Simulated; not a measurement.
**CH7BClNSi: Born-Oppenheimer dynamics**

What does CH7BClNSi do in its first 20 fs at constant energy, with the temperature set to 500 K?

The runs use an electronic-structure code, Gaussian basis; revPBE/def2-SVP with D3(BJ) with three-body dispersion.

## Step 1: Structure used throughout

The structure was relaxed beforehand with PBE0-D4 in a triple-zeta def2 set.

12 atoms, charge 0, spin multiplicity 1.

Atoms are counted from 1 here; the program's logs count them from 0.

Bond lengths: C1–Si2 1.876 Å, C1–H6 1.092 Å, C1–H7 1.092 Å, C1–H8 1.092 Å, Si2–B3 2.019 Å, Si2–H9 1.496 Å, Si2–H10 1.492 Å, B3–N4 1.385 Å, B3–Cl5 1.782 Å, N4–H11 1.008 Å, N4–H12 1.006 Å. Angles: Si2–C1–H6 110.9°, Si2–C1–H7 111.2°, Si2–C1–H8 110.0°, H6–C1–H7 108.3°, H6–C1–H8 108.0°, H7–C1–H8 108.4°, C1–Si2–B3 111.6°, C1–Si2–H9 110.1°, C1–Si2–H10 109.6°, B3–Si2–H9 109.8°, B3–Si2–H10 108.8°, H9–Si2–H10 106.8°, Si2–B3–N4 123.9°, Si2–B3–Cl5 118.5°, N4–B3–Cl5 117.6°, B3–N4–H11 123.2°, B3–N4–H12 122.2°, H11–N4–H12 114.5°.

## Step 2: Dynamics

File in.yaml:

```yaml
crystal:
  periodic: [false, false, false]
  atoms:
    - {symbol: C, position_ang: [-1.646204, 0.336067, -1.114484]}
    - {symbol: Si, position_ang: [-0.432077, -0.778119, -0.218845]}
    - {symbol: B, position_ang: [0.829714, 0.282568, 0.946638]}
    - {symbol: N, position_ang: [2.205496, 0.120821, 0.942075]}
    - {symbol: Cl, position_ang: [0.146168, 1.502872, 2.051377]}
    - {symbol: H, position_ang: [-1.124602, 1.016099, -1.791549]}
    - {symbol: H, position_ang: [-2.360045, -0.247946, -1.698850]}
    - {symbol: H, position_ang: [-2.202989, 0.939057, -0.393693]}
    - {symbol: H, position_ang: [0.348475, -1.587320, -1.205204]}
    - {symbol: H, position_ang: [-1.178446, -1.745283, 0.638203]}
    - {symbol: H, position_ang: [2.825750, 0.648967, 1.535669]}
    - {symbol: H, position_ang: [2.665761, -0.542788, 0.342662]}
basis:
  gaussian: {orbitals: def2-SVP}
hamiltonian: {xc: {name: revPBE}, dispersion: d3bjatm}
md: {timestep: 1 fs, n_steps: 20, ensemble: nve, temperature: 500, initial_velocities: maxwell_boltzmann, seed: 65}
```

Run with:

```bash
dft run in.yaml --threads 4 --pin off --events-out ev --progress --plain --max-ram 10444MiB
```

Standard output:

```text
Functional definition: revPBE
  name "revPBE"
  cite "Zhang & Yang, Phys. Rev. Lett. 80, 890 (1998) doi:10.1103/PhysRevLett.80.890"
  cite "Perdew, Burke & Ernzerhof, Phys. Rev. Lett. 77, 3865 (1996) doi:10.1103/PhysRevLett.77.3865"
  parameter kappa = 1.245
  parameter beta = 0.06672455060314922
  exchange = pbe_x(kappa = kappa, mu = beta*pi^2/3)
  correlation = pbe_c(beta = beta)
1281 factors; their error is unknown
mean field evaluation 1: about -23693.9225 eV, gradient 7.4e1 eV
mean field evaluation 2: about -23664.7704 eV, gradient 1.2e2 eV
mean field evaluation 4: about -23706.2767 eV, gradient 1.0e1 eV
mean field evaluation 8: about -23706.5282 eV, gradient 2.0e-1 eV
mean field evaluation 16: about -23706.4548 eV, gradient 1.9e-4 eV
mean field -23706.45484220 eV, -871.1961466386 hartree, gradient 5.0e-5 eV, S^2 0.000000; 0 other end points of the search recorded, 0 dependent functions left out
the calculation of the forces begins
reference -23706.45489049 eV, -871.1961484131 hartree; 28, 28 occupied and 85, 85 virtual orbitals, 1281 factors
md step     0: t =     0.00 fs  T =   500.0 K  F+E_penalty+E_count = -23707.12281069 eV  E_kin = 0.646300 eV  conserved = -23706.47651070 eV  (28 SCF iters)
these checks for a lower state are left out or cut short: starts, cluster_reference, orbital_swaps, neighbouring_geometries, increment
1281 factors; their error is unknown
mean field -23706.44412829 eV, -871.1957529098 hartree, gradient 2.1e-5 eV, S^2 0.000000; 0 other end points of the search recorded, 0 dependent functions left out
the calculation of the forces begins
reference -23706.44417663 eV, -871.1957546860 hartree; 28, 28 occupied and 85, 85 virtual orbitals, 1281 factors
md step     1: t =     1.00 fs  T =   491.2 K  F+E_penalty+E_count = -23707.11260598 eV  E_kin = 0.634912 eV  conserved = -23706.47769417 eV  (29 SCF iters, 3 dispersion substeps)
these checks for a lower state are left out or cut short: starts, cluster_reference, orbital_swaps, neighbouring_geometries, increment
1281 factors; their error is unknown
mean field evaluation 32: about -23706.3360 eV, gradient 2.2e-5 eV
mean field -23706.33595334 eV, -871.1917775535 hartree, gradient 2.2e-5 eV, S^2 0.000000; 0 other end points of the search recorded, 0 dependent functions left out
the calculation of the forces begins
reference -23706.33600168 eV, -871.1917793301 hartree; 28, 28 occupied and 85, 85 virtual orbitals, 1281 factors
md step     2: t =     2.00 fs  T =   411.0 K  F+E_penalty+E_count = -23707.00467799 eV  E_kin = 0.531220 eV  conserved = -23706.47345809 eV  (30 SCF iters, 3 dispersion substeps)
these checks for a lower state are left out or cut short: starts, cluster_reference, orbital_swaps, neighbouring_geometries, increment
1281 factors; their error is unknown
mean field -23706.19310423 eV, -871.1865279458 hartree, gradient 2.3e-5 eV, S^2 0.000000; 0 other end points of the search recorded, 0 dependent functions left out
the calculation of the forces begins
reference -23706.19315251 eV, -871.1865297200 hartree; 28, 28 occupied and 85, 85 virtual orbitals, 1281 factors
md step     3: t =     3.00 fs  T =   304.6 K  F+E_penalty+E_count = -23706.86209162 eV  E_kin = 0.393674 eV  conserved = -23706.46841729 eV  (30 SCF iters, 3 dispersion substeps)
these checks for a lower state are left out or cut short: starts, cluster_reference, orbital_swaps, neighbouring_geometries, increment
1281 factors; their error is unknown
mean field -23706.09265738 eV, -871.1828365918 hartree, gradient 2.4e-5 eV, S^2 0.000000; 0 other end points of the search recorded, 0 dependent functions left out
the calculation of the forces begins
reference -23706.09270551 eV, -871.1828383607 hartree; 28, 28 occupied and 85, 85 virtual orbitals, 1281 factors
md step     4: t =     4.00 fs  T =   228.5 K  F+E_penalty+E_count = -23706.76207670 eV  E_kin = 0.295403 eV  conserved = -23706.46667381 eV  (29 SCF iters, 3 dispersion substeps)
these checks for a lower state are left out or cut short: starts, cluster_reference, orbital_swaps, neighbouring_geometries, increment
1281 factors; their error is unknown
mean field -23706.06191534 eV, -871.1817068428 hartree, gradient 2.4e-5 eV, S^2 0.000000; 0 other end points of the search recorded, 0 dependent functions left out
the calculation of the forces begins
reference -23706.06196326 eV, -871.1817086040 hartree; 28, 28 occupied and 85, 85 virtual orbitals, 1281 factors
md step     5: t =     5.00 fs  T =   203.5 K  F+E_penalty+E_count = -23706.73196857 eV  E_kin = 0.263005 eV  conserved = -23706.46896335 eV  (30 SCF iters, 3 dispersion substeps)
these checks for a lower state are left out or cut short: starts, cluster_reference, orbital_swaps, neighbouring_geometries, increment
1281 factors; their error is unknown
mean field -23706.06740814 eV, -871.1819086995 hartree, gradient 2.3e-5 eV, S^2 0.000000; 0 other end points of the search recorded, 0 dependent functions left out
the calculation of the forces begins
reference -23706.06745582 eV, -871.1819104517 hartree; 28, 28 occupied and 85, 85 virtual orbitals, 1281 factors
md step     6: t =     6.00 fs  T =   205.8 K  F+E_penalty+E_count = -23706.73822936 eV  E_kin = 0.266073 eV  conserved = -23706.47215663 eV  (30 SCF iters, 3 dispersion substeps)
these checks for a lower state are left out or cut short: starts, cluster_reference, orbital_swaps, neighbouring_geometries, increment
1281 factors; their error is unknown
mean field evaluation 64: about -23706.0637 eV, gradient 5.3e-5 eV
mean field -23706.06367451 eV, -871.1817714911 hartree, gradient 2.2e-5 eV, S^2 0.000000; 0 other end points of the search recorded, 0 dependent functions left out
the calculation of the forces begins
reference -23706.06372198 eV, -871.1817732357 hartree; 28, 28 occupied and 85, 85 virtual orbitals, 1281 factors
md step     7: t =     7.00 fs  T =   203.6 K  F+E_penalty+E_count = -23706.73519043 eV  E_kin = 0.263134 eV  conserved = -23706.47205687 eV  (30 SCF iters, 3 dispersion substeps)
these checks for a lower state are left out or cut short: starts, cluster_reference, orbital_swaps, neighbouring_geometries, increment
1281 factors; their error is unknown
mean field -23706.05341821 eV, -871.1813945789 hartree, gradient 2.1e-5 eV, S^2 0.000000; 0 other end points of the search recorded, 0 dependent functions left out
the calculation of the forces begins
reference -23706.05346560 eV, -871.1813963205 hartree; 28, 28 occupied and 85, 85 virtual orbitals, 1281 factors
md step     8: t =     8.00 fs  T =   198.1 K  F+E_penalty+E_count = -23706.72524358 eV  E_kin = 0.256035 eV  conserved = -23706.46920900 eV  (29 SCF iters, 3 dispersion substeps)
these checks for a lower state are left out or cut short: starts, cluster_reference, orbital_swaps, neighbouring_geometries, increment
1281 factors; their error is unknown
mean field -23706.07920020 eV, -871.1823420498 hartree, gradient 2.1e-5 eV, S^2 0.000000; 0 other end points of the search recorded, 0 dependent functions left out
the calculation of the forces begins
reference -23706.07924771 eV, -871.1823437956 hartree; 28, 28 occupied and 85, 85 virtual orbitals, 1281 factors
md step     9: t =     9.00 fs  T =   218.9 K  F+E_penalty+E_count = -23706.75069755 eV  E_kin = 0.282923 eV  conserved = -23706.46777494 eV  (30 SCF iters, 3 dispersion substeps)
these checks for a lower state are left out or cut short: starts, cluster_reference, orbital_swaps, neighbouring_geometries, increment
1281 factors; their error is unknown
mean field -23706.16088125 eV, -871.1853437729 hartree, gradient 2.1e-5 eV, S^2 0.000000; 0 other end points of the search recorded, 0 dependent functions left out
the calculation of the forces begins
reference -23706.16092905 eV, -871.1853455297 hartree; 28, 28 occupied and 85, 85 virtual orbitals, 1281 factors
md step    10: t =    10.00 fs  T =   279.1 K  F+E_penalty+E_count = -23706.83136831 eV  E_kin = 0.360712 eV  conserved = -23706.47065672 eV  (29 SCF iters, 3 dispersion substeps)
these checks for a lower state are left out or cut short: starts, cluster_reference, orbital_swaps, neighbouring_geometries, increment
1281 factors; their error is unknown
mean field -23706.25424832 eV, -871.1887749494 hartree, gradient 2.2e-5 eV, S^2 0.000000; 0 other end points of the search recorded, 0 dependent functions left out
the calculation of the forces begins
reference -23706.25429648 eV, -871.1887767195 hartree; 28, 28 occupied and 85, 85 virtual orbitals, 1281 factors
md step    11: t =    11.00 fs  T =   346.4 K  F+E_penalty+E_count = -23706.92322774 eV  E_kin = 0.447723 eV  conserved = -23706.47550493 eV  (29 SCF iters, 3 dispersion substeps)
these checks for a lower state are left out or cut short: starts, cluster_reference, orbital_swaps, neighbouring_geometries, increment
1281 factors; their error is unknown
mean field evaluation 96: about -23706.3493 eV, gradient 2.4e0 eV
mean field -23706.28877433 eV, -871.1900437568 hartree, gradient 2.4e-5 eV, S^2 0.000000; 0 other end points of the search recorded, 0 dependent functions left out
the calculation of the forces begins
reference -23706.28882277 eV, -871.1900455371 hartree; 28, 28 occupied and 85, 85 virtual orbitals, 1281 factors
md step    12: t =    12.00 fs  T =   371.1 K  F+E_penalty+E_count = -23706.95608317 eV  E_kin = 0.479651 eV  conserved = -23706.47643186 eV  (30 SCF iters, 3 dispersion substeps)
these checks for a lower state are left out or cut short: starts, cluster_reference, orbital_swaps, neighbouring_geometries, increment
1281 factors; their error is unknown
mean field -23706.24900945 eV, -871.1885824248 hartree, gradient 2.5e-5 eV, S^2 0.000000; 0 other end points of the search recorded, 0 dependent functions left out
the calculation of the forces begins
reference -23706.24905801 eV, -871.1885842092 hartree; 28, 28 occupied and 85, 85 virtual orbitals, 1281 factors
md step    13: t =    13.00 fs  T =   341.6 K  F+E_penalty+E_count = -23706.91483802 eV  E_kin = 0.441521 eV  conserved = -23706.47331725 eV  (30 SCF iters, 3 dispersion substeps)
these checks for a lower state are left out or cut short: starts, cluster_reference, orbital_swaps, neighbouring_geometries, increment
1281 factors; their error is unknown
mean field -23706.17912917 eV, -871.1860143718 hartree, gradient 2.6e-5 eV, S^2 0.000000; 0 other end points of the search recorded, 0 dependent functions left out
the calculation of the forces begins
reference -23706.17917768 eV, -871.1860161542 hartree; 28, 28 occupied and 85, 85 virtual orbitals, 1281 factors
md step    14: t =    14.00 fs  T =   289.0 K  F+E_penalty+E_count = -23706.84390049 eV  E_kin = 0.373518 eV  conserved = -23706.47038253 eV  (30 SCF iters, 3 dispersion substeps)
these checks for a lower state are left out or cut short: starts, cluster_reference, orbital_swaps, neighbouring_geometries, increment
1281 factors; their error is unknown
mean field -23706.12407290 eV, -871.1839910910 hartree, gradient 2.6e-5 eV, S^2 0.000000; 0 other end points of the search recorded, 0 dependent functions left out
the calculation of the forces begins
reference -23706.12412120 eV, -871.1839928662 hartree; 28, 28 occupied and 85, 85 virtual orbitals, 1281 factors
md step    15: t =    15.00 fs  T =   246.5 K  F+E_penalty+E_count = -23706.78823095 eV  E_kin = 0.318632 eV  conserved = -23706.46959920 eV  (30 SCF iters, 3 dispersion substeps)
these checks for a lower state are left out or cut short: starts, cluster_reference, orbital_swaps, neighbouring_geometries, increment
1281 factors; their error is unknown
mean field evaluation 128: about -23706.0987 eV, gradient 9.1e-4 eV
mean field -23706.09865323 eV, -871.1830569355 hartree, gradient 2.6e-5 eV, S^2 0.000000; 0 other end points of the search recorded, 0 dependent functions left out
the calculation of the forces begins
reference -23706.09870127 eV, -871.1830587007 hartree; 28, 28 occupied and 85, 85 virtual orbitals, 1281 factors
md step    16: t =    16.00 fs  T =   226.4 K  F+E_penalty+E_count = -23706.76249405 eV  E_kin = 0.292692 eV  conserved = -23706.46980210 eV  (30 SCF iters, 3 dispersion substeps)
these checks for a lower state are left out or cut short: starts, cluster_reference, orbital_swaps, neighbouring_geometries, increment
1281 factors; their error is unknown
mean field -23706.10040057 eV, -871.1831211489 hartree, gradient 2.5e-5 eV, S^2 0.000000; 0 other end points of the search recorded, 0 dependent functions left out
the calculation of the forces begins
reference -23706.10044833 eV, -871.1831229042 hartree; 28, 28 occupied and 85, 85 virtual orbitals, 1281 factors
md step    17: t =    17.00 fs  T =   226.9 K  F+E_penalty+E_count = -23706.76402746 eV  E_kin = 0.293329 eV  conserved = -23706.47069857 eV  (30 SCF iters, 3 dispersion substeps)
these checks for a lower state are left out or cut short: starts, cluster_reference, orbital_swaps, neighbouring_geometries, increment
1281 factors; their error is unknown
mean field -23706.11475776 eV, -871.1836487660 hartree, gradient 2.4e-5 eV, S^2 0.000000; 0 other end points of the search recorded, 0 dependent functions left out
the calculation of the forces begins
reference -23706.11480535 eV, -871.1836505150 hartree; 28, 28 occupied and 85, 85 virtual orbitals, 1281 factors
1281 factors; their error is unknown
mean field evaluation 160: about -23706.1148 eV, gradient 1.3e-3 eV
mean field -23706.11475776 eV, -871.1836487660 hartree, gradient 2.3e-5 eV, S^2 0.000000; 1 other end points of the search recorded, 0 dependent functions left out
the calculation of the forces begins
reference -23706.11480535 eV, -871.1836505150 hartree; 28, 28 occupied and 85, 85 virtual orbitals, 1281 factors
md step    18: t =    18.00 fs  T =   236.3 K  F+E_penalty+E_count = -23706.77807830 eV  E_kin = 0.305466 eV  conserved = -23706.47261234 eV  (29 SCF iters, 3 dispersion substeps)
these checks for a lower state are left out or cut short: starts, cluster_reference, orbital_swaps, neighbouring_geometries, increment
1281 factors; their error is unknown
mean field -23706.11671491 eV, -871.1837206900 hartree, gradient 2.3e-5 eV, S^2 0.000000; 0 other end points of the search recorded, 0 dependent functions left out
the calculation of the forces begins
reference -23706.11676247 eV, -871.1837224375 hartree; 28, 28 occupied and 85, 85 virtual orbitals, 1281 factors
md step    19: t =    19.00 fs  T =   237.4 K  F+E_penalty+E_count = -23706.77945695 eV  E_kin = 0.306814 eV  conserved = -23706.47264334 eV  (29 SCF iters, 3 dispersion substeps)
these checks for a lower state are left out or cut short: starts, cluster_reference, orbital_swaps, neighbouring_geometries, increment
1281 factors; their error is unknown
mean field -23706.10941428 eV, -871.1834523966 hartree, gradient 2.3e-5 eV, S^2 0.000000; 0 other end points of the search recorded, 0 dependent functions left out
the calculation of the forces begins
reference -23706.10946191 eV, -871.1834541472 hartree; 28, 28 occupied and 85, 85 virtual orbitals, 1281 factors
1281 factors; their error is unknown
mean field evaluation 192: about -23706.1094 eV, gradient 2.0e-2 eV
mean field -23706.10941428 eV, -871.1834523966 hartree, gradient 2.3e-5 eV, S^2 0.000000; 1 other end points of the search recorded, 0 dependent functions left out
the calculation of the forces begins
reference -23706.10946191 eV, -871.1834541472 hartree; 28, 28 occupied and 85, 85 virtual orbitals, 1281 factors
md step    20: t =    20.00 fs  T =   233.2 K  F+E_penalty+E_count = -23706.77122269 eV  E_kin = 0.301481 eV  conserved = -23706.46974141 eV  (29 SCF iters, 3 dispersion substeps)
Total energy: -23706.77127033 eV, -871.2077751578 hartree
Atom 0 at    -1.614699     0.366753    -1.100126 Å, force     0.563572    -0.400180     0.767649 eV/Å
Atom 1 at    -0.427599    -0.855236    -0.255821 Å, force     0.135353     0.936719     0.442618 eV/Å
Atom 2 at     0.788214     0.311362     0.952405 Å, force     0.781289    -1.124497    -0.552059 eV/Å
Atom 3 at     2.199253     0.090809     0.930991 Å, force    -0.363397     1.911259     0.933518 eV/Å
Atom 4 at     0.142396     1.539580     2.085708 Å, force    -0.047113    -0.051664    -0.101009 eV/Å
Atom 5 at    -1.122300     1.004575    -1.802773 Å, force     0.821401     0.072791    -1.768142 eV/Å
Atom 6 at    -2.495451    -0.126885    -1.470247 Å, force    -0.867997    -0.251327    -0.691564 eV/Å
Atom 7 at    -1.889805     1.193257    -0.467159 Å, force    -0.727545     0.321287     1.521801 eV/Å
Atom 8 at     0.329283    -1.646668    -1.300162 Å, force     0.036089    -0.001270     0.103623 eV/Å
Atom 9 at    -1.190186    -1.807828     0.618709 Å, force    -0.104029    -0.153333    -0.021144 eV/Å
Atom 10 at     2.780442     0.827928     1.388343 Å, force    -0.253082    -0.655261    -0.103482 eV/Å
Atom 11 at     2.726234    -0.363290     0.204457 Å, force     0.025459    -0.604525    -0.531810 eV/Å
Dipole moment:     0.448975     0.067053    -0.188562 e Å
```

Wall time 23 s (4 threads of Intel Xeon at 2.80GHz, shared host).

## Step 3: The trajectory

Step by step, with energies from the first frame:

```
time (fs)  T (K)  potential (meV)  conserved (meV)  C1–H6 (Å)
      0.0    500              0.0             0.00      1.092
      1.0    491             10.2            -1.18      1.113
      2.0    411            118.1             3.05      1.136
      3.0    305            260.7             8.09      1.153
      4.0    229            360.7             9.84      1.160
      5.0    203            390.8             7.55      1.154
      6.0    206            384.6             4.35      1.136
      7.0    204            387.6             4.45      1.111
      8.0    198            397.6             7.30      1.084
      9.0    219            372.1             8.74      1.066
     10.0    279            291.4             5.85      1.063
     11.0    346            199.6             1.01      1.078
     12.0    371            166.7             0.08      1.104
     13.0    342            208.0             3.19      1.133
     14.0    289            278.9             6.13      1.156
     15.0    247            334.6             6.91      1.167
     16.0    226            360.3             6.71      1.164
     17.0    227            358.8             5.81      1.146
     18.0    236            344.7             3.90      1.119
     19.0    237            343.4             3.87      1.090
     20.0    233            351.6             6.77      1.069
```

Positions (Å) and forces (eV/Å) at 20.0 fs:

```xyz
12

C    -1.615    0.367   -1.100    0.564   -0.400    0.768
Si   -0.428   -0.855   -0.256    0.135    0.937    0.443
B     0.788    0.311    0.952    0.781   -1.124   -0.552
N     2.199    0.091    0.931   -0.363    1.911    0.934
Cl    0.142    1.540    2.086   -0.047   -0.052   -0.101
H    -1.122    1.005   -1.803    0.821    0.073   -1.768
H    -2.495   -0.127   -1.470   -0.868   -0.251   -0.692
H    -1.890    1.193   -0.467   -0.728    0.321    1.522
H     0.329   -1.647   -1.300    0.036   -0.001    0.104
H    -1.190   -1.808    0.619   -0.104   -0.153   -0.021
H     2.780    0.828    1.388   -0.253   -0.655   -0.103
H     2.726   -0.363    0.204    0.025   -0.605   -0.532
```

## Step 4: Summary of results

| quantity | value |
| --- | --- |
| length | 20 steps of 1.0 fs |
| temperature, first and last frame | 500, 233 K |
| temperature, second half | mean 276 K, from 226 to 371 K |
| swing of the potential | 398 meV |
| largest change of the conserved energy | 9.84 meV |
| range of C1–H6 | 1.063 to 1.167 Å |

In words: The conserved energy moves by 9.84 meV, 2.5 % of the potential's swing, so the step is short enough for this stretch. C1–H6 swings most, by 0.10 Å; no bond breaks. A run of 20 fs gives no averages.
